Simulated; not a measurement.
# InCH3 on Ti (100), part 2 of 4

This session takes Ti and sets out to find the bulk's equilibrium cell, prepare the clean (100) slab, then compare the adsorption sites of InCH3.

DFT PBE+D3(BJ), scalar-relativistic, plane waves, PAW. Earlier steps stand in the parts before.

## (4) Variant: ecutrho_ratio 9

Contents of input.yaml:

```yaml
crystal:
  lattice:
    - [2.9499978604, 0.0, 0.0]
    - [-1.4749989302, 2.5547730882, 0.0]
    - [0.0, 0.0, 4.686]
  atoms:
    - { symbol: Ti, position: [0.3333333333, 0.6666666667, 0.25] }
    - { symbol: Ti, position: [0.6666666667, 0.3333333333, 0.75] }
basis:
  ecutwfc: 420
  ecutrho_ratio: 9
kpoints:
  mp_grid: { grid: [18, 18, 10] }
hamiltonian:
  xc: pbe
  dispersion: d3bj
scf:
  occupations: { method: gaussian, width: 0.1 }
output:
  forces: true
  eigenvalues: true
  stress: true
relax:
  adjacent_minimum: "off"
  f_tol: 0.005
  max_steps: 80
  cell: { stress_tol: 0.05 }
```

Command:

```
$ dft run input.yaml --threads 4 --pin off --max-ram 12288MiB --backend cpu --events-out ev --progress --plain --runs-dir out
```

What it wrote, cut to the lines that bear on the results:

```text
Warning: RAYON_NUM_THREADS=4 ignored (pool sized by the plan → 4); use --threads N
[...]
Pseudopotentials: kind: paw
Pseudopotential: Ti, paw, valence charge 12, recommended cutoff 420 eV (normal), Ti.paw
Functional definition: PBE
[...]
Crystal: 2 atoms, lattice volume = 35.316 Å³
Basis set: ecut = 420 eV, 687 PW (Γ), exchange–correlation on 60×60×96 points (8 copies of the dense FFT grid, shifted against one another)
[...]
--- Relaxed structure (5 steps of the walk, 4 accepted, 1 SCFs on fresh bases) ---
  F+E_penalty+E_count = -5000.57426267 eV   max|allowed force component| = 1.295e-16 eV/Å   (the final SCF, on the basis selected at the relaxed cell)
  cell:  # Å, volume = 33.0040 Å³
    - [2.8864649902137325, 0.0, 0.0]
    - [-1.4432324951068662, 2.499752008659493, 0.0]
    - [0.0, 0.0, 4.5740824651443805]
  atoms:
    - { symbol: Ti, position: [0.3333333333333333, 0.6666666666666666, 0.25] }
    - { symbol: Ti, position: [0.6666666666666666, 0.3333333333333333, 0.7500000000000001] }
```

It took 32 s on 4 threads of an Arm CPU, shared host; peak memory 0.46 GiB.

| run | ending | energy change | pressure (GPa) | gap (eV) | force (eV/Å) | cycles | time |
| --- | --- | --- | --- | --- | --- | --- | --- |
| step 3 | converged | 0 | 0.0 | 0.00 | 0.00 | - | 29 s |
| variant | converged | 0.0 meV/atom | 0.0 | 0.00 | 0.00 | - | 32 s |

Changing the numerical grids hardly moves the energy: 0.0 meV/atom.

## (5) The slab

Miller indices refer to the conventional cell of the relaxed bulk, P6_3/mmc (No. 194): a = 2.886 Å, b = 2.886 Å, c = 4.574 Å, α = 90.00°, β = 90.00°, γ = 120.00°.

A (100) slab, 5.8 Å thick as cut, with 17 Å of vacuum, in a 2×2 surface cell; its outer planes are Ti (top) and Ti (bottom).

The slab as cut. Layers, bottom to top:

| plane | atoms per cell | height over the lowest (Å) |
| --- | --- | --- |
| 1 | Ti4 | 0.00 |
| 2 | Ti4 | 0.83 |
| 3 | Ti4 | 2.50 |
| 4 | Ti4 | 3.33 |
| 5 | Ti4 | 5.00 |
| 6 | Ti4 | 5.83 |

## (6) The clean surface, relaxed

Contents of input.yaml:

```yaml
crystal:
  lattice:
    - [5.7729299511, 0.0, 0.0]
    - [0.0, 9.1481646311, 0.0]
    - [0.0, 0.0, 22.8327546572]
  atoms:
    - { symbol: Ti, position: [0.5, 0.375, 0.3722722084] }
    - { symbol: Ti, position: [0.5, 0.875, 0.3722722084] }
    - { symbol: Ti, position: [0.0, 0.375, 0.3722722084] }
    - { symbol: Ti, position: [0.0, 0.875, 0.3722722084] }
    - { symbol: Ti, position: [0.75, 0.125, 0.4087658631] }
    - { symbol: Ti, position: [0.75, 0.625, 0.4087658631] }
    - { symbol: Ti, position: [0.25, 0.125, 0.4087658631] }
    - { symbol: Ti, position: [0.25, 0.625, 0.4087658631] }
    - { symbol: Ti, position: [0.75, 0.375, 0.4817531726] }
    - { symbol: Ti, position: [0.75, 0.875, 0.4817531726] }
    - { symbol: Ti, position: [0.25, 0.375, 0.4817531726] }
    - { symbol: Ti, position: [0.25, 0.875, 0.4817531726] }
    - { symbol: Ti, position: [0.0, 0.125, 0.5182468274] }
    - { symbol: Ti, position: [0.0, 0.625, 0.5182468274] }
    - { symbol: Ti, position: [0.5, 0.125, 0.5182468274] }
    - { symbol: Ti, position: [0.5, 0.625, 0.5182468274] }
    - { symbol: Ti, position: [0.0, 0.375, 0.5912341369] }
    - { symbol: Ti, position: [0.0, 0.875, 0.5912341369] }
    - { symbol: Ti, position: [0.5, 0.375, 0.5912341369] }
    - { symbol: Ti, position: [0.5, 0.875, 0.5912341369] }
    - { symbol: Ti, position: [0.25, 0.125, 0.6277277916] }
    - { symbol: Ti, position: [0.25, 0.625, 0.6277277916] }
    - { symbol: Ti, position: [0.75, 0.125, 0.6277277916] }
    - { symbol: Ti, position: [0.75, 0.625, 0.6277277916] }
basis:
  ecutwfc: 420
kpoints:
  mp_grid: { grid: [5, 3, 1] }
hamiltonian:
  xc: pbe
  dispersion: d3bj
scf:
  occupations: { method: gaussian, width: 0.1 }
output:
  forces: true
  eigenvalues: true
  write_density: true
  write_potential: true
  elf: true
  volumetric_format: npy
relax:
  adjacent_minimum: "off"
  f_tol: 0.03
  max_steps: 70
  constraints: [{ sites: [0, 1, 2, 3, 4, 5, 6, 7, 8, 9, 10, 11] }]
efield:
  axis: 3
  dipole_correction: true
  ramp_width: 0.04
```

Command:

```
$ dft run input.yaml --threads 4 --pin off --max-ram 12288MiB --backend cpu --events-out ev --progress --plain --runs-dir out
```

What it wrote:

```text
Warning: RAYON_NUM_THREADS=4 ignored (pool sized by the plan → 4); use --threads N
Engine: dft, aarch64-unknown-linux-gnu
Pseudopotentials: kind: paw
Pseudopotential: Ti, paw, valence charge 12, recommended cutoff 420 eV (normal), Ti.paw
Functional definition: PBE
  parameter kappa = 0.804
  parameter beta = 0.06672455060314922
  exchange = pbe_x(kappa = kappa, mu = beta*pi^2/3)
  correlation = pbe_c(beta = beta)
Crystal: 24 atoms, lattice volume = 1205.837 Å³
Basis set: ecut = 420 eV, 23585 PW (Γ), exchange–correlation on 80×128×320 points (8 copies of the dense FFT grid, shifted against one another)
Bands: 173, of which v1, the nominal top of the filled ones, is band 144 counted from 1 (143 counted from 0)
Symmetry: 16 space group operations
k-points: 6 of 15
Non-local potential: Ti, projectors of the file, l = 0: 3, l = 1: 2, l = 2: 3, l = 3: 1
PAW form: soft (Blöchl's): semilocal exchange-correlation on the pseudo side does not see the compensation charge
PAW one-centre angular grid: Ti, 590 points (default); XC on 64 Gauss nodes
Initial density: superposition of atomic densities (neutral atoms: chi_scale 0, normalization atom), corrected by the library's trained network
Initial wavefunctions: pseudopotential atomic-orbital guess
Functional: x = pbe(κ = 0.804, μ = 0.2195149727645171), c = pbe(β = 0.06672455060314922)
SCF iter   1: F=—  HF=-59988.880238 eV  |F-HF|=—  |Δ(HF+E_count)|=         —  Δρ=7.02e-3  dr2=1.35e0  ethr=1.77e-3  p=0.000 e·Å  D=4.23e-14 V/Å  ΔV_dip=-0.00 eV  dr2_dipole=9.71e-9  V_vac-E_F(+/−)=3.77/3.77 eV  ⟨swp⟩=10.0  Hψ=5123  notcnv=0
efield: sawtooth ramp at fractional position 0.9800 (placed from the atoms, in the widest stretch of the axis that holds none; the zero of the levels goes with the place), width 0.0400; the density the first Hamiltonian is built on has a dipole p = 0.000 e·Å; the dipole correction subtracts the counter field D = 4.23e-14 V/Å, which shifts the + side's vacuum level by -0.00 eV against the − side's; the planar-averaged density in the ramp window peaks in size at 3.1e-5 e/Å³
preconditioner: auto → LDOS  [metal: Δε(μ)=0.019 eV  Ē_g=2.120 eV  σ=0.100 eV  W_gap=0.11  n_scr=194 (ndim 8)  ℏωp=10.5 eV  f_vac=0.577  D(μ)=39.97/eV (n_scr^D=306)  β→1.0]
SCF iter   2: F=—  HF=-59988.868498 eV  |F-HF|=—  |Δ(HF+E_count)|=   1.17e-2  Δρ=3.37e-3  dr2=3.34e-1  ethr=4.69e-4  p=0.000 e·Å  D=8.04e-6 V/Å  ΔV_dip=-0.00 eV  dr2_dipole=5.76e-9  V_vac-E_F(+/−)=3.83/3.83 eV  ⟨swp⟩=2.5  Hψ=1618  notcnv=0  defer=25
SCF iter   3: F=—  HF=-59988.859989 eV  |F-HF|=—  |Δ(HF+E_count)|=   8.51e-3  Δρ=7.38e-4  dr2=1.61e-2  ethr=1.16e-4  p=0.000 e·Å  D=4.18e-6 V/Å  ΔV_dip=-0.00 eV  dr2_dipole=9.24e-9  V_vac-E_F(+/−)=3.83/3.83 eV  ⟨swp⟩=2.0  Hψ=1412  notcnv=0  defer=25
SCF iter   4: F=—  HF=-59988.860914 eV  |F-HF|=—  |Δ(HF+E_count)|=   9.25e-4  Δρ=2.16e-4  dr2=1.07e-3  ethr=5.58e-6  p=0.000 e·Å  D=2.27e-6 V/Å  ΔV_dip=-0.00 eV  dr2_dipole=1.40e-9  V_vac-E_F(+/−)=3.83/3.83 eV  ⟨swp⟩=2.0  Hψ=1309  notcnv=0  defer=20
SCF iter   5: F=—  HF=-59988.861083 eV  |F-HF|=—  |Δ(HF+E_count)|=   1.69e-4  Δρ=6.64e-5  dr2=1.30e-4  ethr=3.72e-7  p=0.000 e·Å  D=1.13e-6 V/Å  ΔV_dip=-0.00 eV  dr2_dipole=8.02e-11  V_vac-E_F(+/−)=3.82/3.82 eV  ⟨swp⟩=2.7  Hψ=1338  notcnv=0  defer=20
SCF iter   6: F=—  HF=-59988.861175 eV  |F-HF|=—  |Δ(HF+E_count)|=   9.21e-5  Δρ=3.49e-5  dr2=2.92e-5  ethr=4.52e-8  p=0.000 e·Å  D=5.48e-7 V/Å  ΔV_dip=-0.00 eV  dr2_dipole=4.42e-11  V_vac-E_F(+/−)=3.81/3.81 eV  ⟨swp⟩=3.0  Hψ=1395  notcnv=0  defer=20
SCF iter   7: F=-59988.861176 eV  HF=-59988.861177 eV  |F-HF|=5.87e-7  |Δ(HF+E_count)|=   2.18e-6  Δρ=1.31e-5  dr2=3.17e-6  ethr=7.81e-9  p=0.000 e·Å  D=1.49e-7 V/Å  ΔV_dip=-0.00 eV  dr2_dipole=3.79e-14  V_vac-E_F(+/−)=3.81/3.81 eV  ⟨swp⟩=27.2  Hψ=11271  notcnv=0
SCF 1 converged in 7 iterations: F = -59988.861176 eV  dr2 = 3.17e-6
relax step   1: F+E_penalty+E_count = -59988.86117633 eV  Δ(F+E_penalty+E_count) = +0.000e0 eV  max|allowed force component| = 2.060e-1 eV/Å  Δτ_max = 0.0000 Å  (7 SCF iters, dr2 threshold 2.25e-5 eV, accepted)
[... 15 lines left out ...]
relax step   2: F+E_penalty+E_count = -59988.87692345 eV  Δ(F+E_penalty+E_count) = -1.575e-2 eV  max|allowed force component| = 2.262e-1 eV/Å  Δτ_max = 0.1467 Å  (9 SCF iters, dr2 threshold 2.65e-6 eV, accepted)
[... 12 lines left out ...]
relax step   3: F+E_penalty+E_count = -59988.91161439 eV  Δ(F+E_penalty+E_count) = -3.469e-2 eV  max|allowed force component| = 1.844e-2 eV/Å  Δτ_max = 0.0663 Å  (7 SCF iters, dr2 threshold 3.20e-6 eV, accepted)
[... 8 lines left out ...]
relax step   4: F+E_penalty+E_count = -59988.91161563 eV  Δ(F+E_penalty+E_count) = -1.237e-6 eV  max|allowed force component| = 1.839e-2 eV/Å  Δτ_max = 0.0000 Å  (4 SCF iters, accepted)
WARN: The output density's exchange-correlation potential varies sharply where the density is thin. Do not read a vacuum level from v_tot or v_xc, or from such a field of the output density. On a cell that repeats whose density bears no net charge and no dipole along the vacuum's axis use v_es (v_loc + v_h of the components); under efield.dipole_correction with no amplitude use v_es + v_field, which holds any external_charges[].barrier, or the levels of the report's work_function block, which leave it out; under a non-zero efield.amplitude the vacuum is tilted and has no level; on a cell that repeats and bears such a dipole with no correction it is tilted too, and efield.dipole_correction with no amplitude gives each side of its ramp a level where efield: is served; in a cell that repeats whose density bears a net charge (total_charge, or a fill off its count) it is curved and has none; of a slab under crystal.periodic whose density bears no net charge use v_es, which has a level on each side, short of where the two are joined; of another it falls or rises all the way out and has none; of a slab beside external_charges read slab_vacuum_level instead, which it has where they leave it neutral. The grid or the basis barely resolves most such structure, and the values can differ between equally converged runs; as a rule a tighter scf.convergence.dr2_threshold does not remove it. Where the density itself ripples (under the LDA too) a higher basis.ecutwfc lessens it. The files hold the spikes' plane waves up to the density's cutoff. Files: v_tot_of_output_density and the like, and their columns of v_z.tsv (output.write_potential); v_xc_of_output_density and the like, and their columns of v_comp_z.tsv (output.write_potential_components). Measured: with its Gaussian average of σ = 0.25 Å subtracted twice, the exchange-correlation potential is over 0.1 eV at 112 of the grid points where the equally averaged density (valence and model cores) is under 1e-3 e/Å³, and 0.164 eV at the most among them, at an averaged density of 1.2e-8 e/Å³. See output.write_potential in the manual, Limitations
SCF converged after 4 iterations
Free energy (F): -59988.911616 eV
Harris-Foulkes:  -59988.911616 eV  (|F-HF|=9.76e-9)
Internal energy: -59988.705380 eV  (E = F + TS)
E sigma→0 (E₀):  -59988.808498 eV
Entropy (-TS):   -0.206236 eV (-8.593 meV/atom)
Fermi energy:    2.226394 eV
Dipole field:    D = -0.003404 V/Å  (p = -0.022685 e·Å, saw-weighted, corrected)
Work function:   Φ+ = 3.8661 eV   Φ− = 3.7884 eV
Levels:          The Fermi level and band energies are counted from a zero that moves with the ramp; work functions are not
--- Per-component energies (eV) ---
  E_band       = -6985.050474
  E_kinetic    = 6544.085178
  E_local      = -271671.681207  (includes V_loc(G=0)·N_el)
  E_nonlocal   = 211.367008
  E_hartree    = 132480.673157
  E_xc         = -2330.013262
  E_vxc        = -2913.978690  (∫ρ·V_xc dr)
  E_paw        = -25151.076687  (= ΣΔE_a)
  E_vpaw       = -4116.198400  (= ΣTr[D̂ρ^β])
  E_aug_tail   = 0.002876  (compensation charges beyond the density's cutoff)
  E_efield     = 0.000039  (sawtooth field / dipole correction)
  E_vefield    = -0.023691  (∫n·V_field dr)
  E_ewald      = 99938.381983
  E_disp       = -10.444463  (pairwise vdW)
  E_smearing   = -0.206236  (= −TS)
  E_closure    = 0.000000  (closes the sum)
  Σ components = -59988.911616   (vs F -59988.911616, Δ=0.00e0)
--- Forces (eV/Å), atoms counted from 1 ---
  atom   1  Ti     0.00000000     0.00000000     0.17256945
  atom   2  Ti     0.00000000     0.00000000     0.17256945
  atom   3  Ti    -0.00000000     0.00000000     0.17256945
  atom   4  Ti    -0.00000000     0.00000000     0.17256945
  atom   5  Ti    -0.00000000     0.00000000     0.11667302
  atom   6  Ti     0.00000000     0.00000000     0.11667302
  atom   7  Ti     0.00000000     0.00000000     0.11667302
  atom   8  Ti    -0.00000000     0.00000000     0.11667302
  atom   9  Ti     0.00000000     0.00000000    -0.31310611
  atom  10  Ti     0.00000000     0.00000000    -0.31310611
  atom  11  Ti    -0.00000000     0.00000000    -0.31310611
  atom  12  Ti    -0.00000000     0.00000000    -0.31310611
  atom  13  Ti     0.00000000     0.00000000    -0.00411995
  atom  14  Ti    -0.00000000     0.00000000    -0.00411995
  atom  15  Ti    -0.00000000    -0.00000000    -0.00411995
  atom  16  Ti     0.00000000     0.00000000    -0.00411995
  atom  17  Ti     0.00000000     0.00000000     0.00962662
  atom  18  Ti    -0.00000000     0.00000000     0.00962662
  atom  19  Ti     0.00000000     0.00000000     0.00962662
  atom  20  Ti    -0.00000000    -0.00000000     0.00962662
  atom  21  Ti     0.00000000    -0.00000000     0.01839315
  atom  22  Ti    -0.00000000     0.00000000     0.01839315
  atom  23  Ti     0.00000000     0.00000000     0.01839315
  atom  24  Ti    -0.00000000     0.00000000     0.01839315
  max |Σ_I F_I| component: 1.45e-4 eV/Å
--- Band table (eV; the first three rows and the last of 6) ---
  k-point 0: bands = ["-54.7053", "-54.6937", "-54.6725", "-54.6597", "-54.6475", "-54.6474", "-54.6119", "-54.6118", "-54.4947", "-54.4478", "-54.4273", "-54.4106", "-54.3938", "-54.3920", "-54.3809", "-54.3790", "-54.3671", "-54.3650", "-54.3621", "-54.3566", "-54.3483", "-54.3483", "-54.3330", "-54.3106", "-31.2270", "-31.2128", "-31.1986", "-31.1839", "-31.1612", "-31.1596", "-31.1591", "-31.1526", "-31.1494", "-31.1426", "-31.1357", "-31.1158", "-31.0958", "-31.0832", "-31.0568", "-31.0430", "-31.0060", "-30.9878", "-30.9779", "-30.9706", "-30.9685", "-30.9040", "-30.9013", "-30.8953", "-30.8886", "-30.8884", "-30.8618", "-30.8588", "-30.8413", "-30.8399", "-30.8270", "-30.8077", "-30.7235", "-30.7224", "-30.7182", "-30.7158", "-30.6994", "-30.6961", "-30.6711", "-30.6647", "-30.6557", "-30.6506", "-30.6290", "-30.6130", "-30.6058", "-30.5809", "-30.5787", "-30.5755", "-30.5610", "-30.5550", "-30.5541", "-30.5511", "-30.5332", "-30.5279", "-30.5262", "-30.5217", "-30.5108", "-30.5074", "-30.4930", "-30.4893", "-30.4816", "-30.4807", "-30.4748", "-30.4602", "-30.4582", "-30.4510", "-30.4420", "-30.4393", "-30.4392", "-30.4170", "-30.3826", "-30.3613", "-3.5507", "-2.1998", "-1.7024", "-1.7008", "-0.8056", "-0.7605", "-0.7430", "-0.2554", "-0.2299", "-0.2274", "-0.2031", "-0.1905", "-0.1271", "-0.1188", "-0.1039", "-0.0708", "0.0683", "0.2214", "0.2504", "0.2560", "0.3124", "0.4801", "0.4933", "0.5280", "0.5396", "1.0395", "1.0467", "1.2108", "1.2119", "1.3336", "1.3497", "1.3816", "1.3850", "1.4251", "1.4470", "1.4920", "1.4990", "1.4996", "1.5135", "1.5707", "1.6385", "1.7273", "1.7996", "1.8145", "2.1965", "2.2026", "2.2182", "2.4072", "2.4269", "2.4405", "2.5357", "2.5857", "2.5933", "2.6201", "2.6377", "2.6436", "2.6945", "2.7145", "2.7582", "2.7912", "2.8347", "2.8551", "2.8735", "2.8914", "2.9539", "2.9839", "3.0275", "3.0744", "3.0909", "3.1381", "3.1930", "3.2071", "3.2484", "3.2935", "3.2946", "3.3242", "3.3396"]
[... 3 lines left out ...]
--- Relaxed structure (4 steps of the walk, 4 accepted, 0 SCFs on fresh bases) ---
  F+E_penalty+E_count = -59988.91161563 eV   max|allowed force component| = 1.839e-2 eV/Å
  atoms:
    - { symbol: Ti, position: [0.5, 0.3749999999999999, 0.37227220839999997] }
    - { symbol: Ti, position: [0.5, 0.8749999999999998, 0.37227220839999997] }
    - { symbol: Ti, position: [0.0, 0.3749999999999999, 0.37227220839999997] }
    - { symbol: Ti, position: [0.0, 0.8749999999999998, 0.37227220839999997] }
    - { symbol: Ti, position: [0.75, 0.12499999999999999, 0.40876586309999996] }
    - { symbol: Ti, position: [0.75, 0.6249999999999999, 0.40876586309999996] }
    - { symbol: Ti, position: [0.25, 0.12499999999999999, 0.40876586309999996] }
    - { symbol: Ti, position: [0.25, 0.6249999999999999, 0.40876586309999996] }
    - { symbol: Ti, position: [0.75, 0.3749999999999999, 0.48175317259999995] }
    - { symbol: Ti, position: [0.75, 0.8749999999999998, 0.48175317259999995] }
    - { symbol: Ti, position: [0.25, 0.3749999999999999, 0.48175317259999995] }
    - { symbol: Ti, position: [0.25, 0.8749999999999998, 0.48175317259999995] }
    - { symbol: Ti, position: [-1.2510522997210416e-35, 0.12499999999999999, 0.5181517223323272] }
    - { symbol: Ti, position: [4.1701743324034714e-36, 0.6249999999999999, 0.5181517223323272] }
    - { symbol: Ti, position: [0.5, 0.12499999999999999, 0.5181517223323272] }
    - { symbol: Ti, position: [0.5, 0.6249999999999999, 0.5181517223323272] }
    - { symbol: Ti, position: [1.7723240912714755e-35, 0.3749999999999999, 0.5884820364914983] }
    - { symbol: Ti, position: [-5.212717915504339e-36, 0.8749999999999998, 0.5884820364914983] }
    - { symbol: Ti, position: [0.5, 0.3749999999999999, 0.5884820364914983] }
    - { symbol: Ti, position: [0.5, 0.8749999999999998, 0.5884820364914983] }
    - { symbol: Ti, position: [0.25, 0.12499999999999999, 0.6242041960724225] }
    - { symbol: Ti, position: [0.25, 0.6249999999999999, 0.6242041960724225] }
    - { symbol: Ti, position: [0.75, 0.12499999999999999, 0.6242041960724225] }
    - { symbol: Ti, position: [0.75, 0.6249999999999999, 0.6242041960724225] }
```

Run time: 8 min. Hardware: 4 threads of an Arm CPU, shared host; peak memory 3.9 GiB.

Relaxation path:

```
step  E - E(step 1) (eV/cell)  largest force component (eV/Å)
   1                   0.0000                          0.2060
   2                  -0.0157                          0.2262
   3                  -0.0504                          0.0184
   4                  -0.0504                          0.0184
```

Step 1 is the start.

The cell repeats along c, and a dipole correction in the vacuum removes the field between the copies.

Atoms 1, 2, 3, 4, 5, 6, 7, 8, 9, 10, 11, 12 (counted from 1; the input counts from 0) are held at their places.

Read from this run: work function 3.87 eV (top face), 3.79 eV (bottom face); dipole along +c -0.023 e·Å per cell.

Plane-averaged electrostatic potential energy of an electron across the slab, counted from the Fermi level:

(z (Å), V (eV)): (2.57, 3.79), (2.85, 3.79), (3.14, 3.79), (3.71, 3.79), (4.00, 3.79), (4.28, 3.79), (4.57, 3.78), (5.14, 3.77), (5.42, 3.75), (5.71, 3.72), (5.99, 3.67), (6.56, 3.37), (6.85, 3.02), (7.14, 2.39), (7.42, 1.27), (7.99, -4.26), (8.28, -7.12), (8.56, -9.70), (8.85, -11.39), (9.42, -8.25), (9.70, -5.92), (9.99, -3.75), (10.27, -3.43), (10.85, -7.72), (11.13, -10.19), (11.42, -11.41), (11.70, -10.17), (12.27, -5.58), (12.56, -3.91), (12.84, -4.50), (13.13, -6.61), (13.70, -11.20), (13.99, -11.28), (14.27, -9.14), (14.56, -6.47), (15.13, -0.21), (15.41, 1.66), (15.70, 2.64), (15.98, 3.19), (16.55, 3.67), (16.84, 3.76), (17.12, 3.81), (17.41, 3.83), (17.98, 3.86), (18.27, 3.86), (18.55, 3.86), (18.84, 3.86), (19.41, 3.87), (19.69, 3.87), (19.98, 3.87)

Density in a lattice plane of the grid's cell (edges 5.77 and 22.83 Å, at 0.125 of the third edge), which holds Ti.

Ten even steps from '0' (0.00 e/Å³) to '9' (6.75 e/Å³):
```
000000
000000
000000
000000
000000
000000
022022
022022
200200
900900
000000
077077
000000
000000
000000
000000
000000
000000
000000
000000
```
Columns run along the first of these edges and rows up along the second, over one cell in 6 and 20 even steps from the bottom left corner. Atoms in the plane (fractional): Ti at (0.75, 0.41), Ti at (0.25, 0.41), Ti at (1.00, 0.52), Ti at (0.50, 0.52), Ti at (0.25, 0.62), Ti at (0.75, 0.62).

ELF in the same plane.

Ten even steps from '0' (0.00) to '9' (0.70):
```
000000
000000
000000
000000
000000
500500
387378
877777
622622
723732
422422
488488
911911
433433
000000
000000
000000
000000
000000
000000
```
Columns run along the first of these edges and rows up along the second, over one cell in 6 and 20 even steps from the bottom left corner. Atoms in the plane (fractional): Ti at (0.75, 0.41), Ti at (0.25, 0.41), Ti at (1.00, 0.52), Ti at (0.50, 0.52), Ti at (0.25, 0.62), Ti at (0.75, 0.62).

Both are smooth fields of the valence electrons: close to the nuclei they are not physical.

The highest ELF values outside the cores: 0.76 between the atoms, 1.9 Å from Ti; 0.71 outside the outer layer, 1.9 Å from Ti.

[end of part 2 of 4]
